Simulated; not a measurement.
# Zr2O: what a guessed cell relaxes into, part 3 of 3

Aim: relax a trial structure of Zr2O and see where it ends.

DFT PBE, scalar-relativistic, plane waves, PAW. The steps go on from the part before.

### 5 The same system, input altered

The input, input.yaml:

```yaml
crystal:
  lattice:
    - [0.0, 3.81146267, 3.81146267]
    - [3.81146267, 0.0, 3.81146267]
    - [3.81146267, 3.81146267, 0.0]
  atoms:
    - { symbol: Xx, position: [0.625, 0.125, 0.625] }
    - { symbol: Zr, position: [0.625, 0.625, 0.125] }
    - { symbol: Zr, position: [0.125, 0.625, 0.625] }
    - { symbol: Zr, position: [0.625, 0.625, 0.625] }
    - { symbol: O, position: [0.25, 0.25, 0.25] }
    - { symbol: O, position: [0.0, 0.0, 0.0] }
basis:
  ecutwfc: 420
kpoints:
  mp_grid: { grid: [8, 8, 8] }
hamiltonian:
  xc: pbe
scf:
  occupations: { method: gaussian, width: 0.1 }
  max_iter: 60
output:
  forces: true
  eigenvalues: true
  stress: true
relax:
  adjacent_minimum: "off"
  f_tol: 0.01
  max_steps: 80
  cell: { stress_tol: 0.05 }
```

Started as:

```
dft run input.yaml --threads 1 --pin off --max-ram 2560MiB --backend cpu --events-out ev --progress --plain --runs-dir out
```

Log:

```text
Error: YAML parse error: error: line 7 column 17: `Xx` is not an element symbol (H … Og, case-exact)
 --> <input>:7:17
  |
5 |     - [3.81146267, 3.81146267, 0.0]
6 |   atoms:
7 |     - { symbol: Xx, position: [0.625, 0.125, 0.625] }
  |                 ^ `Xx` is not an element symbol (H … Og, case-exact)
8 |     - { symbol: Zr, position: [0.625, 0.625, 0.125] }
9 |     - { symbol: Zr, position: [0.125, 0.625, 0.625] }
  |
```

Wall time 0.02 s (1 thread of Intel Xeon Platinum 8488C (Sapphire Rapids), shared host); peak memory 0.027 GiB.

### 6 Diagnosis

The program refused the input before any cycle. The line that matters: «line 7 column 17: `Xx` is not an element symbol (H … Og, case-exact)»

An atom's symbol is no element symbol as the program reads them.

Remedy: mend the symbol.

### 7 Summary of results

What follows sums up all 3 parts. Changes of volume or cell count from the first structure of part 1.

```
                                                              quantity                                                                      value
                                symmetry at the end (tolerance 0.05 Å)                                                space group Fd-3m (No. 227)
                                                     conventional cell  a = 7.764 Å, b = 7.764 Å, c = 7.764 Å, α = 90.00°, β = 90.00°, γ = 90.00°
                                                                volume                                                              19.50 Å³/atom
energy over the elements (uncorrected; H, N, O, F and Cl as molecules)                                                              +0.83 eV/atom
                                                       gap on the mesh                                                               none (metal)
```

What this shows: The space group Fd-3m (No. 227) is kept, and the volume per atom grows by 5.6 % from the first guess. The formation energy is positive, so the separate elements lie lower. No finished test with a distortion of lower symmetry is shown, so the end may be a saddle point. Other magnetic orders were not searched.
